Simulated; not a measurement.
# SiO2: a Si vacancy

Aim: put a Si vacancy into a supercell of SiO2, relax it, and see where its spin, its levels and any extra charge sit.

Computed with an electronic-structure code (DFT PBE, scalar-relativistic, plane waves, PAW, unless a step's input says otherwise).

## 1. Starting point

Symmetry: Ima2, No. 46, orthorhombic system. The conventional cell has a = 10.217 Å, b = 7.958 Å, c = 4.957 Å, α = 90.00°, β = 90.00°, γ = 90.00°. Around Si (site symmetry 1) lie 4 O at 1.61 to 1.62 Å. O (site symmetry 1) has 2 Si at 1.62 Å as nearest neighbours. O (site symmetry m) is surrounded by 2 Si at 1.62 Å. O (site symmetry 2) has 2 Si at 1.61 Å as nearest neighbours.

Structure file:

```xyz
48
Lattice="10.2170 0.0000 0.0000 0.0000 7.9579 0.0000 0.0000 0.0000 9.9130" Properties=species:S:1:pos:R:3 pbc="T T T"
Si    1.0404    2.8378    2.4783
Si    6.1489    6.8167    0.0000
Si    1.0404    2.8378    7.4348
Si    6.1489    6.8167    4.9565
Si    4.0681    1.1412    0.0000
Si    4.0681    1.1412    4.9565
Si    9.1766    5.1201    2.4783
Si    9.1766    5.1201    7.4348
Si    4.0681    2.8378    2.4783
Si    9.1766    6.8167    0.0000
Si    4.0681    2.8378    7.4348
Si    9.1766    6.8167    4.9565
Si    1.0404    1.1412    0.0000
Si    1.0404    1.1412    4.9565
Si    6.1489    5.1201    2.4783
Si    6.1489    5.1201    7.4348
O     0.8105    1.5167    3.3941
O     5.9190    5.4956    0.9158
O     0.8105    1.5167    8.3506
O     5.9190    5.4956    5.8723
O     4.2980    2.4623    0.9158
O     4.2980    2.4623    5.8723
O     9.4065    6.4412    3.3941
O     9.4065    6.4412    8.3506
O     4.2980    1.5167    3.3941
O     9.4065    5.4956    0.9158
O     4.2980    1.5167    8.3506
O     9.4065    5.4956    5.8723
O     0.8105    2.4623    0.9158
O     0.8105    2.4623    5.8723
O     5.9190    6.4412    3.3941
O     5.9190    6.4412    8.3506
O     2.5543    3.3784    2.6843
O     7.6628    7.3573    0.2060
O     2.5543    3.3784    7.6408
O     7.6628    7.3573    5.1625
O     2.5543    0.6006    0.2060
O     2.5543    0.6006    5.1625
O     7.6628    4.5795    2.6843
O     7.6628    4.5795    7.6408
O     5.1085    0.0000    0.4674
O     0.0000    3.9790    2.9457
O     5.1085    0.0000    5.4239
O     0.0000    3.9790    7.9022
O     0.0000    0.0000    0.4674
O     0.0000    0.0000    5.4239
O     5.1085    3.9790    2.9457
O     5.1085    3.9790    7.9022
```

The runs take a perfect supercell of 48 atoms; the defect goes to fractional position (0.102, 0.357, 0.250).

## 2. The perfect supercell

input.yaml reads:

```yaml
crystal:
  lattice:
    - [10.217, 0.0, 0.0]
    - [0.0, 7.9579, 0.0]
    - [0.0, 0.0, 9.913]
  atoms:
    - { symbol: Si, position: [0.10183, 0.3566, 0.25] }
    - { symbol: Si, position: [0.60183, 0.8566, 0.0] }
    - { symbol: Si, position: [0.10183, 0.3566, 0.75] }
    - { symbol: Si, position: [0.60183, 0.8566, 0.5] }
    - { symbol: Si, position: [0.39817, 0.1434, 0.0] }
    - { symbol: Si, position: [0.39817, 0.1434, 0.5] }
    - { symbol: Si, position: [0.89817, 0.6434, 0.25] }
    - { symbol: Si, position: [0.89817, 0.6434, 0.75] }
    - { symbol: Si, position: [0.39817, 0.3566, 0.25] }
    - { symbol: Si, position: [0.89817, 0.8566, 0.0] }
    - { symbol: Si, position: [0.39817, 0.3566, 0.75] }
    - { symbol: Si, position: [0.89817, 0.8566, 0.5] }
    - { symbol: Si, position: [0.10183, 0.1434, 0.0] }
    - { symbol: Si, position: [0.10183, 0.1434, 0.5] }
    - { symbol: Si, position: [0.60183, 0.6434, 0.25] }
    - { symbol: Si, position: [0.60183, 0.6434, 0.75] }
    - { symbol: O, position: [0.07933, 0.19059, 0.342385] }
    - { symbol: O, position: [0.57933, 0.69059, 0.092385] }
    - { symbol: O, position: [0.07933, 0.19059, 0.842385] }
    - { symbol: O, position: [0.57933, 0.69059, 0.592385] }
    - { symbol: O, position: [0.42067, 0.30941, 0.092385] }
    - { symbol: O, position: [0.42067, 0.30941, 0.592385] }
    - { symbol: O, position: [0.92067, 0.80941, 0.342385] }
    - { symbol: O, position: [0.92067, 0.80941, 0.842385] }
    - { symbol: O, position: [0.42067, 0.19059, 0.342385] }
    - { symbol: O, position: [0.92067, 0.69059, 0.092385] }
    - { symbol: O, position: [0.42067, 0.19059, 0.842385] }
    - { symbol: O, position: [0.92067, 0.69059, 0.592385] }
    - { symbol: O, position: [0.07933, 0.30941, 0.092385] }
    - { symbol: O, position: [0.07933, 0.30941, 0.592385] }
    - { symbol: O, position: [0.57933, 0.80941, 0.342385] }
    - { symbol: O, position: [0.57933, 0.80941, 0.842385] }
    - { symbol: O, position: [0.25, 0.42453, 0.270785] }
    - { symbol: O, position: [0.75, 0.92453, 0.020785] }
    - { symbol: O, position: [0.25, 0.42453, 0.770785] }
    - { symbol: O, position: [0.75, 0.92453, 0.520785] }
    - { symbol: O, position: [0.25, 0.07547, 0.020785] }
    - { symbol: O, position: [0.25, 0.07547, 0.520785] }
    - { symbol: O, position: [0.75, 0.57547, 0.270785] }
    - { symbol: O, position: [0.75, 0.57547, 0.770785] }
    - { symbol: O, position: [0.5, 0.0, 0.047155] }
    - { symbol: O, position: [0.0, 0.5, 0.297155] }
    - { symbol: O, position: [0.5, 0.0, 0.547155] }
    - { symbol: O, position: [0.0, 0.5, 0.797155] }
    - { symbol: O, position: [0.0, 0.0, 0.047155] }
    - { symbol: O, position: [0.0, 0.0, 0.547155] }
    - { symbol: O, position: [0.5, 0.5, 0.297155] }
    - { symbol: O, position: [0.5, 0.5, 0.797155] }
basis:
  ecutwfc: 420
  fft_grid_basis: typed
kpoints:
  mp_grid: { grid: [1, 2, 1] }
hamiltonian:
  xc: pbe
  pseudopotentials: { kind: paw }
scf:
  occupations: { method: gaussian, width: 0.05 }
output:
  forces: true
  stress: false
  eigenvalues: true
  bader: false
  write_density: true
  volumetric_format: npy
```

On the command line:

```sh
dft run input.yaml --threads 4 --pin off --max-ram 10240MiB --backend cpu --events-out ev --progress --plain --runs-dir out
```

Output (excerpt; [...] marks lines left out):

```text
Warning: RAYON_NUM_THREADS=4 ignored (pool sized by the plan → 4); use --threads N
[...]
Pseudopotentials: kind: paw
Pseudopotential: Si, paw, valence charge 4, recommended cutoff 420 eV (normal), Si.paw
Pseudopotential: O, paw, valence charge 6, recommended cutoff 420 eV (normal), O.paw
Functional definition: PBE
[...]
Crystal: 48 atoms, lattice volume = 805.985 Å³
Basis set: ecut = 420 eV, 15793 PW (Γ), exchange–correlation on 144×108×144 points (8 copies of the dense FFT grid, shifted against one another)
Bands: 176, of which v1, the nominal top of the filled ones, is band 128 counted from 1 (127 counted from 0)
Symmetry: 16 space group operations
Space group: Ima2 (ITA 46), of the structure as read, at distance tolerance 9.3e-5 Å
[...]
SCF iter   7: F=-28384.553147 eV  HF=-28384.553147 eV  |F-HF|=1.13e-9  |Δ(HF+E_count)|=   4.02e-8  Δρ=2.02e-6  dr2=2.17e-8  ethr=3.91e-11  ⟨swp⟩=13.5  Hψ=1402  notcnv=0
[...]
SCF converged after 7 iterations
Free energy (F): -28384.553147 eV
[...]
E sigma→0 (E₀):  -28384.553147 eV
Fermi energy:    2.811439 eV
[...]
--- Forces (eV/Å), atoms counted from 1 ---
  atom   1  Si    -0.16799241     0.12198598    -0.03144261
  atom   2  Si    -0.16799241     0.12198598    -0.03144261
  atom   3  Si    -0.16799241     0.12198598    -0.03144261
  atom   4  Si    -0.16799241     0.12198598    -0.03144261
  atom   5  Si     0.16799241    -0.12198598    -0.03144261
  atom   6  Si     0.16799241    -0.12198598    -0.03144261
  atom   7  Si     0.16799241    -0.12198598    -0.03144261
  atom   8  Si     0.16799241    -0.12198598    -0.03144261
[...]
--- Band table (eV) ---
[...]
```

Wall time 5.6 s (4 threads of Arm Neoverse V2, shared host); peak memory 1.6 GiB.

## 3. Relaxing the defect cell


input.yaml: that of step 2 with these lines changed.

```diff
@@ -6,3 +6,2 @@
   atoms:
-    - { symbol: Si, position: [0.10183, 0.3566, 0.25] }
     - { symbol: Si, position: [0.60183, 0.8566, 0.0] }
@@ -12,5 +11,5 @@
     - { symbol: Si, position: [0.39817, 0.1434, 0.5] }
-    - { symbol: Si, position: [0.89817, 0.6434, 0.25] }
+    - { symbol: Si, position: [0.8979145385, 0.6393304264, 0.2505375124] }
     - { symbol: Si, position: [0.89817, 0.6434, 0.75] }
-    - { symbol: Si, position: [0.39817, 0.3566, 0.25] }
+    - { symbol: Si, position: [0.3989015994, 0.3519471247, 0.2481585087] }
     - { symbol: Si, position: [0.89817, 0.8566, 0.0] }
@@ -18,7 +17,7 @@
     - { symbol: Si, position: [0.89817, 0.8566, 0.5] }
-    - { symbol: Si, position: [0.10183, 0.1434, 0.0] }
-    - { symbol: Si, position: [0.10183, 0.1434, 0.5] }
+    - { symbol: Si, position: [0.1085247414, 0.1403417742, 0.0019377759] }
+    - { symbol: Si, position: [0.1053668454, 0.1427143658, 0.5019504523] }
     - { symbol: Si, position: [0.60183, 0.6434, 0.25] }
     - { symbol: Si, position: [0.60183, 0.6434, 0.75] }
-    - { symbol: O, position: [0.07933, 0.19059, 0.342385] }
+    - { symbol: O, position: [0.0762316817, 0.1991482586, 0.3420409165], spin: 0.5 }
     - { symbol: O, position: [0.57933, 0.69059, 0.092385] }
@@ -34,3 +33,3 @@
     - { symbol: O, position: [0.92067, 0.69059, 0.592385] }
-    - { symbol: O, position: [0.07933, 0.30941, 0.092385] }
+    - { symbol: O, position: [0.0798398964, 0.3022464035, 0.0873501549], spin: 0.5 }
     - { symbol: O, position: [0.07933, 0.30941, 0.592385] }
@@ -38,3 +37,3 @@
     - { symbol: O, position: [0.57933, 0.80941, 0.842385] }
-    - { symbol: O, position: [0.25, 0.42453, 0.270785] }
+    - { symbol: O, position: [0.244998276, 0.4229013466, 0.2703460919], spin: 0.5 }
     - { symbol: O, position: [0.75, 0.92453, 0.020785] }
@@ -47,3 +46,3 @@
     - { symbol: O, position: [0.5, 0.0, 0.047155] }
-    - { symbol: O, position: [0.0, 0.5, 0.297155] }
+    - { symbol: O, position: [0.0021500997, 0.4891966345, 0.2936061216], spin: 0.5 }
     - { symbol: O, position: [0.5, 0.0, 0.547155] }
@@ -54,2 +53,4 @@
     - { symbol: O, position: [0.5, 0.5, 0.797155] }
+magnetization:
+  spin_polarized: true
 basis:
@@ -67,5 +68,10 @@
   stress: false
-  eigenvalues: true
+  eigenvalues: false
   bader: false
-  write_density: true
+  write_density: false
   volumetric_format: npy
+  populations: true
+relax:
+  adjacent_minimum: "off"
+  max_steps: 30
+  f_tol: 0.05
```

On the command line:

```sh
dft run input.yaml --threads 4 --pin off --max-ram 10240MiB --backend cpu --events-out ev --progress --plain --runs-dir out
```

Output:

```text
settings of this run that can trade accuracy for cost: output.eigenvalues: false. Do not mix this run's numbers with those of runs without the same settings; the input reference describes each key
Warning: RAYON_NUM_THREADS=4 ignored (pool sized by the plan → 4); use --threads N
Engine: dft, aarch64-unknown-linux-gnu
Pseudopotentials: kind: paw
Pseudopotential: Si, paw, valence charge 4, recommended cutoff 420 eV (normal), Si.paw
Pseudopotential: O, paw, valence charge 6, recommended cutoff 420 eV (normal), O.paw
Functional definition: PBE
  parameter kappa = 0.804
  parameter beta = 0.06672455060314922
  exchange = pbe_x(kappa = kappa, mu = beta*pi^2/3)
  correlation = pbe_c(beta = beta)
Crystal: 47 atoms, lattice volume = 805.985 Å³
Basis set: ecut = 420 eV, 15793 PW (Γ), exchange–correlation on 144×108×144 points (8 copies of the dense FFT grid, shifted against one another)
Bands: 174, of which v1, the nominal top of the filled ones, is band 126 counted from 1 (125 counted from 0)
Symmetry: 1 space group operations
Space group: P1 (ITA 1), of the structure as read, at distance tolerance 9.3e-5 Å
Magnetic group: BNS 1.1 (UNI 1), of the structure as read, at distance tolerance 9.3e-5 Å
k-points: 2
Non-local potential: Si, projectors of the file, l = 0: 2, l = 1: 2, l = 2: 2
Non-local potential: O, projectors of the file, l = 0: 2, l = 1: 2, l = 2: 1
PAW form: soft (Blöchl's): semilocal exchange-correlation on the pseudo side does not see the compensation charge
PAW one-centre angular grid: Si, 110 points (default); XC on 64 Gauss nodes
PAW one-centre angular grid: O, 110 points (default); XC on 64 Gauss nodes
Initial density: superposition of atomic densities (chi_scale 0.1, normalization cell, long waves kept (reshape's long-wave potential 0.35 eV rms))
Starting moments: Σ|m| = 2 μB on 4 of 47 sites
Initial wavefunctions: pseudopotential atomic-orbital guess
Functional: x = pbe(κ = 0.804, μ = 0.2195149727645171), c = pbe(β = 0.06672455060314922)
SCF iter   1: F=—  HF=-27758.203707 eV  |F-HF|=—  |Δ(HF+E_count)|=         —  Δρ=6.08e-2 (↑5.63e-2 ↓6.08e-2)  dr2=9.55e1  dr2_m=2.07e0  M=3.979 μB ∫|m|=4.008 μB  β_m=0.30  ethr=3.10e-3  ⟨swp⟩=6.0  Hψ=3084  notcnv=0  defer=66
preconditioner: auto → Resta (q_TF=auto, 2.248 Å⁻¹)  ε∞=2.4  [insulator: Δε(μ)=0.153 eV  Ē_g=17.356 eV  σ=0.050 eV  W_gap=0.97  n_scr=156 (ndim 8)  ℏωp=20.8 eV  f_vac=0.253  D(μ)=2.07/eV (n_scr^D=4)  ε∞_Penn≈2.4]
spin=Collinear: Resta preconditioning applied to the charge; magnetization (m = ρ↑ − ρ↓) channel mixes plain (no charge-response kernel on spin).
SCF iter   2: F=—  HF=-27738.369726 eV  |F-HF|=—  |Δ(HF+E_count)|=    1.98e1  Δρ=4.91e-2 (↑4.46e-2 ↓4.91e-2)  dr2=9.55e1  dr2_m=1.19e0  M=0.001 μB ∫|m|=0.515 μB  β_m=0.30  ethr=3.10e-3  ⟨swp⟩=3.0  Hψ=1353  notcnv=0  defer=167
SCF iter   3: F=—  HF=-27741.800792 eV  |F-HF|=—  |Δ(HF+E_count)|=    3.43e0  Δρ=3.96e-2 (↑3.22e-2 ↓3.96e-2)  dr2=4.46e1  dr2_m=6.46e-1  M=2.154 μB ∫|m|=2.237 μB  β_m=0.30  ethr=3.10e-3  ⟨swp⟩=3.8  Hψ=1647  notcnv=0  defer=164
SCF iter   4: F=—  HF=-27738.631937 eV  |F-HF|=—  |Δ(HF+E_count)|=    3.17e0  Δρ=4.62e-2 (↑2.11e-2 ↓4.62e-2)  dr2=4.07e1  dr2_m=2.67e0  M=4.000 μB ∫|m|=4.071 μB  β_m=0.30  ethr=3.10e-3  ⟨swp⟩=2.0  Hψ=1336  notcnv=0  defer=164
SCF iter   5: F=—  HF=-27735.888831 eV  |F-HF|=—  |Δ(HF+E_count)|=    2.74e0  Δρ=2.89e-2 (↑1.78e-2 ↓2.89e-2)  dr2=1.90e1  dr2_m=9.36e-1  M=3.985 μB ∫|m|=4.020 μB  β_m=0.30  ethr=3.10e-3  ⟨swp⟩=2.0  Hψ=1206  notcnv=0  defer=168
SCF iter   6: F=—  HF=-27732.969465 eV  |F-HF|=—  |Δ(HF+E_count)|=    2.92e0  Δρ=3.01e-2 (↑1.18e-2 ↓3.01e-2)  dr2=1.71e1  dr2_m=1.26e0  M=2.873 μB ∫|m|=3.045 μB  β_m=0.30  ethr=3.10e-3  ⟨swp⟩=3.0  Hψ=1088  notcnv=0  defer=169
SCF iter   7: F=—  HF=-27732.611555 eV  |F-HF|=—  |Δ(HF+E_count)|=   3.58e-1  Δρ=3.09e-2 (↑7.48e-3 ↓3.09e-2)  dr2=1.09e1  dr2_m=1.91e0  M=3.994 μB ∫|m|=4.105 μB  β_m=0.30  ethr=3.10e-3  ⟨swp⟩=2.0  Hψ=815  notcnv=0  defer=169
[... 124 lines left out ...]
    - { symbol: O, position: [0.58383112538745, 0.6630596512821635, 0.09238197024353971] }
    - { symbol: O, position: [0.07385351222176292, 0.24086201055589732, 0.8550887911962854] }
    - { symbol: O, position: [0.5981447418583649, 0.6613566717420002, 0.5937948662488652] }
    - { symbol: O, position: [0.43194959663699944, 0.26691304081683104, 0.09287605060801675] }
    - { symbol: O, position: [0.4290745620067221, 0.27098578598967366, 0.5932427858566934] }
    - { symbol: O, position: [0.9163640782245699, 0.8073967832873525, 0.34788314316100866] }
    - { symbol: O, position: [0.9157448456049636, 0.848671411406416, 0.8524219453951472] }
    - { symbol: O, position: [0.42192443057687523, 0.15251475596007225, 0.34472862632501144] }
    - { symbol: O, position: [0.9172167354220185, 0.7286461842897869, 0.09589222315977025] }
    - { symbol: O, position: [0.40908089980690304, 0.163473442335476, 0.8428390026135162] }
    - { symbol: O, position: [0.9283766458035696, 0.7407450570338816, 0.6032479704646915] }
    - { symbol: O, position: [0.10478590060595029, 0.3730564305157462, 0.08786137255515007] }
    - { symbol: O, position: [0.0848500654585376, 0.33567566081940536, 0.6003527838592192] }
    - { symbol: O, position: [0.573671315071054, 0.7719570322459366, 0.3436653036138346] }
    - { symbol: O, position: [0.5804721553174773, 0.7736003026462341, 0.8424853990856193] }
    - { symbol: O, position: [0.25282337303824165, 0.3940469638408232, 0.2678003946656802] }
    - { symbol: O, position: [0.7256470771572526, 0.9367231599809319, 0.02566423363416831] }
    - { symbol: O, position: [0.2750288095401157, 0.4337638734422775, 0.7684553554761743] }
    - { symbol: O, position: [0.7314647163002519, 0.93261817964317, 0.5131928501827686] }
    - { symbol: O, position: [0.22618704708495715, 0.07786603356944159, 0.028940253880950614] }
    - { symbol: O, position: [0.2309822002384383, 0.0736906543438122, 0.5193351542465302] }
    - { symbol: O, position: [0.7600738685909886, 0.5554187658946078, 0.26773778880517346] }
    - { symbol: O, position: [0.7785248183675587, 0.5733951209594232, 0.7779560110850122] }
    - { symbol: O, position: [0.46254781834848896, -0.05585785570352919, 0.03529398227518776] }
    - { symbol: O, position: [0.02379637921404235, 0.5129541241179643, 0.2726163490701189] }
    - { symbol: O, position: [0.47055152510099, -0.05509757827428704, 0.5456654640950562] }
    - { symbol: O, position: [0.03903382059987252, 0.5623366575215785, 0.7933502937539475] }
    - { symbol: O, position: [-0.03330214485323504, 0.06270428674647353, 0.05309192082469064] }
    - { symbol: O, position: [-0.02989497559650522, 0.055115737304947704, 0.5206499536388792] }
    - { symbol: O, position: [0.5117009557346637, 0.45679326929704545, 0.29143430755171673] }
    - { symbol: O, position: [0.5368336739414575, 0.4483479164867072, 0.7892112123592037] }
--- Löwdin populations: 47 sites ---
  site symbol       q [e]    m [muB]
     0     Si      2.2007    -0.0001
     1     Si      2.1968    -0.0031
     2     Si      2.2013    -0.0001
     3     Si      2.1971    -0.0011
     4     Si      2.1983    -0.0013
     5     Si      2.2196    -0.0120
     6     Si      2.1992    -0.0001
     7     Si      2.2214    -0.0067
     8     Si      2.2009    -0.0010
     9     Si      2.1991    -0.0001
    10     Si      2.1932    -0.0009
    11     Si      2.2247    -0.0162
    12     Si      2.2126    -0.0151
    13     Si      2.1963    -0.0005
    14     Si      2.1998    -0.0000
    15      O      6.4029     0.9299
    16      O      6.7903     0.0013
    17      O      6.7696     0.0764
    18      O      6.7917     0.0001
    19      O      6.7830     0.0171
    20      O      6.7909     0.0014
    21      O      6.7829     0.0413
    22      O      6.7906     0.0009
    23      O      6.7815     0.0207
    24      O      6.7814     0.0254
    25      O      6.7916     0.0004
    26      O      6.7943     0.0026
    27      O      6.4042     0.9168
    28      O      6.7807     0.0130
    29      O      6.7916     0.0009
    30      O      6.7928     0.0002
    31      O      6.4186     0.8945
    32      O      6.7848     0.0039
    33      O      6.7855     0.0007
    34      O      6.7865     0.0038
    35      O      6.7749     0.0248
    36      O      6.7768     0.0324
    37      O      6.7815     0.0123
    38      O      6.7872     0.0002
    39      O      6.7797     0.0021
    40      O      6.3765     0.9412
    41      O      6.7786     0.0017
    42      O      6.7797     0.0004
    43      O      6.7703     0.0041
    44      O      6.7715     0.0427
    45      O      6.7729     0.0338
    46      O      6.7792     0.0002
  spilling = 0.013551 (of n_electrons = 252.000000)
settings of this run that can trade accuracy for cost: output.eigenvalues: false. Do not mix this run's numbers with those of runs without the same settings; the input reference describes each key
```

It took 2.2 min on 4 threads of Arm Neoverse V2, shared host; peak memory 2.4 GiB.

| step | energy from step 1 (eV) | largest force component (eV/Å) |
| --- | --- | --- |
| 1 | 0.000 | 3.299 |
| 2 | -0.415 | 2.114 |
| 3 | -0.760 | 0.283 |
| 4 | -0.852 | 0.227 |
| 5 | -0.911 | 0.328 |
| 6 | -0.929 | 0.322 |
| 7 | -1.005 | 0.144 |
| 8 | -1.059 | 0.056 |
| 9 | -1.079 | 0.101 |
| 10 | -1.085 | 0.063 |
| 11 | -1.087 | 0.023 |

(Continued in part 2 of 4.)
